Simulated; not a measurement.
# Br: structure types compared, part 3 of 4

Aim: relax 3 candidate structures of Br by the same steps and rank them by energy.

DFT PBE, scalar-relativistic, plane waves, PAW.

**9. Rough relaxation on the coarse mesh (candidate C)**

The input, input.yaml:

```yaml
crystal:
  lattice:
    - [2.1763374288, 1.2565090003, 4.0357568339]
    - [-2.1763374288, 1.2565090003, 4.0357568339]
    - [0.0, -2.5130180007, 4.0357568339]
  atoms:
    - { symbol: Br, position: [0.22754, 0.22754, 0.22754] }
    - { symbol: Br, position: [0.77246, 0.77246, 0.77246] }
basis:
  ecutwfc: 420
kpoints:
  mp_grid: { grid: [6, 6, 6] }
hamiltonian:
  xc: pbe
scf:
  occupations: { method: gaussian, width: 0.1 }
  lower_state_search: "off"
output:
  forces: true
  stress: true
  eigenvalues: true
relax:
  adjacent_minimum: "off"
  f_tol: 0.04
  max_steps: 70
  cell: { stress_tol: 0.4 }
```

What it wrote:

```text
Warning: RAYON_NUM_THREADS=1 ignored (pool sized by the plan → 1); use --threads N
Engine: dft, x86_64-unknown-linux-gnu
Pseudopotentials: kind: paw
Pseudopotential: Br, paw, valence charge 7, recommended cutoff 420 eV (normal), Br.paw
Functional definition: PBE
  parameter kappa = 0.804
  parameter beta = 0.06672455060314922
  exchange = pbe_x(kappa = kappa, mu = beta*pi^2/3)
  correlation = pbe_c(beta = beta)
Crystal: 2 atoms, lattice volume = 66.217 Å³
Basis set: ecut = 420 eV, 1279 PW (Γ), exchange–correlation on 64×64×64 points (8 copies of the dense FFT grid, shifted against one another)
Bands: 11, of which v1, the nominal top of the filled ones, is band 7 counted from 1 (6 counted from 0)
Symmetry: 12 space group operations
Space group: R-3m (ITA 166), of the structure as read, at distance tolerance 4.0e-5 Å
k-points: 32 of 216
Non-local potential: Br, projectors of the file, l = 0: 2, l = 1: 2, l = 2: 2
PAW form: soft (Blöchl's): semilocal exchange-correlation on the pseudo side does not see the compensation charge
PAW one-centre angular grid: Br, 110 points (default); XC on 64 Gauss nodes
Initial density: superposition of atomic densities (neutral atoms: chi_scale 0, normalization atom), corrected by the library's trained network
Initial wavefunctions: pseudopotential atomic-orbital guess
Functional: x = pbe(κ = 0.804, μ = 0.2195149727645171), c = pbe(β = 0.06672455060314922)
SCF iter   1: F=—  HF=-5565.117359 eV  |F-HF|=—  |Δ(HF+E_count)|=         —  Δρ=3.97e-3  dr2=7.13e-3  ethr=1.77e-3  ⟨swp⟩=8.1  Hψ=2538  notcnv=0
preconditioner: auto → LDOS  [metal: Δε(μ)=0.012 eV  Ē_g=12.051 eV  σ=0.100 eV  W_gap=0.07  n_scr=14 (ndim 8)  ℏωp=17.1 eV  f_vac=0.025  D(μ)=3.94/eV (n_scr^D=46)  β→1.0]
SCF iter   2: F=—  HF=-5565.116606 eV  |F-HF|=—  |Δ(HF+E_count)|=   7.53e-4  Δρ=2.05e-3  dr2=1.81e-3  ethr=5.09e-5  ⟨swp⟩=2.1  Hψ=921  notcnv=0
SCF iter   3: F=—  HF=-5565.116148 eV  |F-HF|=—  |Δ(HF+E_count)|=   4.58e-4  Δρ=1.60e-4  dr2=1.83e-5  ethr=1.29e-5  ⟨swp⟩=2.1  Hψ=575  notcnv=0
SCF iter   4: F=—  HF=-5565.116169 eV  |F-HF|=—  |Δ(HF+E_count)|=   2.11e-5  Δρ=5.39e-5  dr2=2.41e-6  ethr=1.31e-7  ⟨swp⟩=2.3  Hψ=591  notcnv=0
iter 5 did not close the SCF: its close was put off for the readings that it lacked (scf_convergence_deferred on its scf_iter line)
SCF iter   5: F=-5565.116171 eV  HF=-5565.116171 eV  |F-HF|=4.19e-8  |Δ(HF+E_count)|=   1.89e-6  Δρ=9.65e-6  dr2=7.87e-8  ethr=1.72e-8  ⟨swp⟩=2.1  Hψ=541  notcnv=0
SCF iter   6: F=-5565.116171 eV  HF=-5565.116171 eV  |F-HF|=8.21e-10  |Δ(HF+E_count)|=   6.34e-8  Δρ=1.45e-6  dr2=1.20e-9  ethr=5.62e-10  ⟨swp⟩=3.6  Hψ=1771  notcnv=0
SCF 1 converged in 6 iterations: F = -5565.116171 eV  dr2 = 1.20e-9
relax step   1: F+E_penalty+E_count = -5565.11617086 eV  Δ(F+E_penalty+E_count) = +0.000e0 eV  max|allowed force component| = 8.097e-1 eV/Å  Δτ_max = 0.0000 Å  P = +0.646 GPa  Ω = 66.217 Å³  (6 SCF iters, dr2 threshold 1.00e-7 eV, accepted)
Crystal: 2 atoms, lattice volume = 64.467 Å³
Basis set: ecut = 420 eV, 1285 PW (Γ), exchange–correlation on 64×64×64 points (8 copies of the dense FFT grid, shifted against one another)
Initial density: handed on by an earlier stage of this run
Initial wavefunctions: those handed on with the density
iter 1 solved again at ethr=9.55e-5 eV; its pass at ethr=3.10e-3 eV (dr2=1.34e-2 eV) is discarded
SCF iter   1: F=—  HF=-5565.381794 eV  |F-HF|=—  |Δ(HF+E_count)|=         —  Δρ=5.28e-3  dr2=1.30e-2  ethr=9.55e-5  ⟨swp⟩=1.0  Hψ=3250  notcnv=0
preconditioner: auto → LDOS  [metal: Δε(μ)=0.007 eV  Ē_g=12.143 eV  σ=0.100 eV  W_gap=0.04  n_scr=14 (ndim 8)  ℏωp=17.3 eV  f_vac=0.022  D(μ)=3.91/eV (n_scr^D=46)  β→1.0]
SCF iter   2: F=—  HF=-5565.378763 eV  |F-HF|=—  |Δ(HF+E_count)|=   3.03e-3  Δρ=2.72e-3  dr2=3.01e-3  ethr=9.28e-5  ⟨swp⟩=2.3  Hψ=563  notcnv=0
SCF iter   3: F=—  HF=-5565.378052 eV  |F-HF|=—  |Δ(HF+E_count)|=   7.11e-4  Δρ=2.20e-4  dr2=3.11e-5  ethr=2.15e-5  ⟨swp⟩=2.0  Hψ=574  notcnv=0
SCF iter   4: F=—  HF=-5565.378080 eV  |F-HF|=—  |Δ(HF+E_count)|=   2.75e-5  Δρ=6.01e-5  dr2=2.93e-6  ethr=2.22e-7  ⟨swp⟩=2.3  Hψ=580  notcnv=0
SCF iter   5: F=-5565.378080 eV  HF=-5565.378080 eV  |F-HF|=3.18e-9  |Δ(HF+E_count)|=   2.36e-7  Δρ=1.56e-5  dr2=1.79e-7  ethr=1.43e-9  ⟨swp⟩=5.3  Hψ=2282  notcnv=0
SCF 2 converged in 5 iterations: F = -5565.378080 eV  dr2 = 1.79e-7
relax step   2: F+E_penalty+E_count = -5565.37807972 eV  Δ(F+E_penalty+E_count) = -2.619e-1 eV  max|allowed force component| = 6.035e-1 eV/Å  Δτ_max = 0.1410 Å  P = -1.168 GPa  Ω = 64.467 Å³  energy of the carried Pulay correction = +9.679e-5 eV  (5 SCF iters, dr2 threshold 2.00e-7 eV, accepted)
Crystal: 2 atoms, lattice volume = 59.763 Å³
Basis set: ecut = 420 eV, 1183 PW (Γ), exchange–correlation on 64×64×64 points (8 copies of the dense FFT grid, shifted against one another)
iter 1 solved again at ethr=4.59e-5 eV; its pass at ethr=3.10e-3 eV (dr2=6.43e-3 eV) is discarded
SCF iter   1: F=—  HF=-5565.476968 eV  |F-HF|=—  |Δ(HF+E_count)|=         —  Δρ=2.22e-3  dr2=6.10e-3  ethr=4.59e-5  ⟨swp⟩=1.5  Hψ=3354  notcnv=0
preconditioner: auto → LDOS  [metal: Δε(μ)=0.008 eV  Ē_g=12.405 eV  σ=0.100 eV  W_gap=0.04  n_scr=14 (ndim 8)  ℏωp=18.0 eV  f_vac=0.012  D(μ)=3.94/eV (n_scr^D=52)  β→1.0]
SCF iter   2: F=—  HF=-5565.475601 eV  |F-HF|=—  |Δ(HF+E_count)|=   1.37e-3  Δρ=1.64e-3  dr2=1.97e-3  ethr=4.36e-5  ⟨swp⟩=2.0  Hψ=524  notcnv=0
SCF iter   3: F=—  HF=-5565.475197 eV  |F-HF|=—  |Δ(HF+E_count)|=   4.04e-4  Δρ=2.26e-4  dr2=5.60e-5  ethr=1.41e-5  ⟨swp⟩=2.0  Hψ=523  notcnv=0
SCF iter   4: F=—  HF=-5565.475218 eV  |F-HF|=—  |Δ(HF+E_count)|=   2.13e-5  Δρ=3.90e-5  dr2=1.03e-6  ethr=4.00e-7  ⟨swp⟩=2.1  Hψ=547  notcnv=0
SCF iter   5: F=-5565.475220 eV  HF=-5565.475220 eV  |F-HF|=3.15e-9  |Δ(HF+E_count)|=   1.24e-6  Δρ=5.94e-6  dr2=1.59e-8  ethr=1.43e-9  ⟨swp⟩=7.3  Hψ=2286  notcnv=0
SCF 3 converged in 5 iterations: F = -5565.475220 eV  dr2 = 1.59e-8
relax step   3: F+E_penalty+E_count = -5565.47521959 eV  Δ(F+E_penalty+E_count) = -9.714e-2 eV  max|allowed force component| = 3.599e-1 eV/Å  Δτ_max = 0.1895 Å  P = +0.086 GPa  Ω = 59.763 Å³  energy of the carried Pulay correction = +3.704e-4 eV  (5 SCF iters, dr2 threshold 2.00e-7 eV, accepted)
Crystal: 2 atoms, lattice volume = 59.651 Å³
iter 1 solved again at ethr=7.31e-6 eV; its pass at ethr=3.10e-3 eV (dr2=1.02e-3 eV) is discarded
SCF iter   1: F=—  HF=-5565.494895 eV  |F-HF|=—  |Δ(HF+E_count)|=         —  Δρ=8.72e-4  dr2=7.94e-4  ethr=7.31e-6  ⟨swp⟩=3.4  Hψ=3058  notcnv=0
preconditioner: auto → LDOS  [metal: Δε(μ)=0.012 eV  Ē_g=12.394 eV  σ=0.100 eV  W_gap=0.07  n_scr=14 (ndim 8)  ℏωp=18.0 eV  f_vac=0.014  D(μ)=3.87/eV (n_scr^D=50)  β→1.0]
SCF iter   2: F=—  HF=-5565.494692 eV  |F-HF|=—  |Δ(HF+E_count)|=   2.03e-4  Δρ=5.87e-4  dr2=2.20e-4  ethr=5.67e-6  ⟨swp⟩=2.0  Hψ=526  notcnv=0
SCF iter   3: F=—  HF=-5565.494650 eV  |F-HF|=—  |Δ(HF+E_count)|=   4.17e-5  Δρ=7.61e-5  dr2=6.75e-6  ethr=1.57e-6  ⟨swp⟩=2.1  Hψ=530  notcnv=0
SCF iter   4: F=—  HF=-5565.494652 eV  |F-HF|=—  |Δ(HF+E_count)|=   1.61e-6  Δρ=2.69e-5  dr2=2.96e-7  ethr=4.82e-8  ⟨swp⟩=2.1  Hψ=540  notcnv=0
SCF iter   5: F=-5565.494652 eV  HF=-5565.494652 eV  |F-HF|=1.01e-8  |Δ(HF+E_count)|=   1.50e-7  Δρ=3.41e-6  dr2=4.50e-9  ethr=1.43e-9  ⟨swp⟩=7.1  Hψ=2044  notcnv=0
SCF 4 converged in 5 iterations: F = -5565.494652 eV  dr2 = 4.50e-9
relax step   4: F+E_penalty+E_count = -5565.49465199 eV  Δ(F+E_penalty+E_count) = -1.943e-2 eV  max|allowed force component| = 2.692e-3 eV/Å  Δτ_max = 0.0581 Å  P = -0.021 GPa  Ω = 59.651 Å³  energy of the carried Pulay correction = +3.771e-4 eV  (5 SCF iters, dr2 threshold 2.00e-7 eV, accepted)
Basis set: ecut = 420 eV, 1183 PW (Γ), exchange–correlation on 60×60×60 points (8 copies of the dense FFT grid, shifted against one another)
Initial wavefunctions: pseudopotential atomic-orbital guess (no wavefunctions were taken with the density)
iter 1 solved again at ethr=8.87e-8 eV; its pass at ethr=3.10e-3 eV (dr2=1.24e-5 eV) is discarded
SCF iter   1: F=—  HF=-5565.494220 eV  |F-HF|=—  |Δ(HF+E_count)|=         —  Δρ=5.58e-5  dr2=2.22e-7  ethr=8.87e-8  ⟨swp⟩=3.9  Hψ=3674  notcnv=0
preconditioner: auto → LDOS  [metal: Δε(μ)=0.010 eV  Ē_g=12.395 eV  σ=0.100 eV  W_gap=0.06  n_scr=14 (ndim 8)  ℏωp=18.0 eV  f_vac=0.015  D(μ)=3.88/eV (n_scr^D=50)  β→1.0]
SCF iter   2: F=—  HF=-5565.494223 eV  |F-HF|=—  |Δ(HF+E_count)|=   3.58e-6  Δρ=4.62e-6  dr2=8.37e-9  ethr=1.59e-9  ⟨swp⟩=2.0  Hψ=585  notcnv=0
SCF iter   3: F=-5565.494223 eV  HF=-5565.494223 eV  |F-HF|=1.16e-10  |Δ(HF+E_count)|=   1.42e-9  Δρ=1.06e-6  dr2=4.10e-10  ethr=9.14e-12  ⟨swp⟩=7.5  Hψ=2102  notcnv=0
SCF 5 converged in 3 iterations: F = -5565.494223 eV  dr2 = 4.10e-10
relax step   5: F+E_penalty+E_count = -5565.49422338 eV  Δ(F+E_penalty+E_count) = +4.286e-4 eV  max|allowed force component| = 2.692e-3 eV/Å  Δτ_max = 0.0000 Å  P = -0.020 GPa  Ω = 59.651 Å³  stress off target by 5.50e-2 GPa  SCF on the basis re-selected at this cell (its energy is not comparable with the rows above)  (3 SCF iters)
basis re-selected at this cell: Δ(F+E_penalty+E_count) = +4.286e-4 eV, ΔP = +0.001 GPa vs the last step (what re-selecting the basis moved, of the pressure what is left beyond the Pulay correction that the steps carried, after the strain that the cell walked since its last selection, with what the two solves' SCF thresholds leave and, on support functions, any second-order correction that the steps lacked; it is no measure of the basis error at this ecutwfc). The dense FFT grid was sized anew with the basis: this SCF ran on 30×30×30 points, the steps before it on 32×32×32, so part of this shift can come from that change (see relax.cell in the input reference). This SCF's stress stands 5.50e-2 GPa from its target on what of the cell is left free (relax.cell.stress_tol is 4.00e-1 GPa) and its largest allowed force component is 2.69e-3 eV/Å (relax.f_tol is 4.00e-2 eV/Å): within both
SCF converged after 3 iterations
Free energy (F): -5565.494223 eV
Harris-Foulkes:  -5565.494223 eV  (|F-HF|=1.16e-10)
Internal energy: -5565.474809 eV  (E = F + TS)
E sigma→0 (E₀):  -5565.484516 eV
Entropy (-TS):   -0.019415 eV (-9.707 meV/atom)
Fermi energy:    3.224422 eV
--- Per-component energies (eV) ---
  E_band       = -36.153207
  E_kinetic    = 261.768287
  E_local      = -394.233409  (includes V_loc(G=0)·N_el)
  E_nonlocal   = 140.276771
  E_hartree    = 90.766731
  E_xc         = -524.409727
  E_vxc        = -201.439936  (∫ρ·V_xc dr)
  E_paw        = -4494.077772  (= ΣΔE_a)
  E_vpaw       = -24.058376  (= ΣTr[D̂ρ^β])
  E_aug_tail   = 0.000000  (compensation charges beyond the density's cutoff)
  E_ewald      = -645.565690
  E_smearing   = -0.019415  (= −TS)
  E_closure    = 0.000000  (closes the sum)
  Σ components = -5565.494223   (vs F -5565.494223, Δ=0.00e0)
--- Forces (eV/Å), atoms counted from 1 ---
  atom   1  Br     0.00000000     0.00000000    -0.00269224
  atom   2  Br     0.00000000    -0.00000000     0.00269224
  max |Σ_I F_I| component: 0.00e0 eV/Å
--- Stress (GPa, compression-positive) ---
       -0.003025       0.000000       0.000000
        0.000000      -0.003025       0.000000
        0.000000       0.000000      -0.054998
  P = ⅓ Tr σ = -0.0203 GPa (-0.203 kbar)
--- Band table (eV; the first three rows and the last of 32) ---
  k-point 0: bands = ["-12.3842", "-9.8758", "0.1720", "0.3131", "0.3131", "3.0490", "3.0490", "3.1128", "9.6586", "10.6919", "10.9313"]
  k-point 1: bands = ["-12.2322", "-10.0612", "0.2711", "0.3509", "0.3996", "2.5500", "2.6935", "2.7354", "10.5830", "10.7767", "11.1911"]
  k-point 2: bands = ["-11.8061", "-10.5542", "0.5013", "0.5993", "0.6841", "1.6370", "1.9371", "1.9390", "11.1727", "12.2804", "12.5539"]
  k-point 31: bands = ["-11.2145", "-11.2118", "0.9436", "0.9454", "1.2354", "1.2354", "1.2382", "1.2382", "12.1648", "12.1675", "14.6583"]
--- Relaxed structure (4 steps of the walk, 4 accepted, 1 SCFs on fresh bases) ---
  F+E_penalty+E_count = -5565.49422338 eV   max|allowed force component| = 2.692e-3 eV/Å   (the final SCF, on the basis selected at the relaxed cell)
  cell:  # Å, volume = 59.6509 Å³
    - [2.17666041550708, 1.256695476812406, 3.6345019880210447]
    - [-2.17666041550708, 1.256695476812406, 3.6345019880210447]
    - [-2.0493146700946267e-33, -2.51339095366984, 3.634501988005475]
  atoms:
    - { symbol: Br, position: [0.25003501140202694, 0.25003501140202694, 0.25003501140202694] }
    - { symbol: Br, position: [0.749964988597973, 0.749964988597973, 0.7499649885979731] }
```

Run time: 7.6 s. Hardware: 1 thread of an x86-64 CPU, shared host; peak memory 0.38 GiB.

The steps of the relaxation:

| step | E - E(step 1) (eV/cell) | largest force component (eV/Å) | pressure (GPa) | volume (Å³) |
| --- | --- | --- | --- | --- |
| 1 | 0.0000 | 0.8097 | 0.65 | 66.22 |
| 2 | -0.2619 | 0.6035 | -1.17 | 64.47 |
| 3 | -0.3590 | 0.3599 | 0.09 | 59.76 |
| 4 | -0.3785 | 0.0027 | -0.02 | 59.65 |
| 5 | -0.3781 | 0.0027 | -0.02 | 59.65 |

Step 1 is the start. Step 5 repeats the geometry before it on a plane-wave basis chosen anew for that cell, so its energy need not be comparable with the rows above.

Lengths and angles in the start's conventional setting:

|  | before | after | change |
| --- | --- | --- | --- |
| a (Å) | 4.353 | 4.353 | 0.0 % |
| b (Å) | 4.353 | 4.353 | 0.0 % |
| c (Å) | 12.107 | 10.904 | -9.9 % |
| volume (Å³/atom) | 33.11 | 29.83 | -9.9 % |
| shortest distance (Å) | 2.913 | 3.101 | +6.4 % |
| space group (0.01 Å) | R-3m | R-3m | same |

The run keeps the 12 symmetry operations of the start, so it could not have lowered the symmetry.

(Continued in part 4 of 4.)
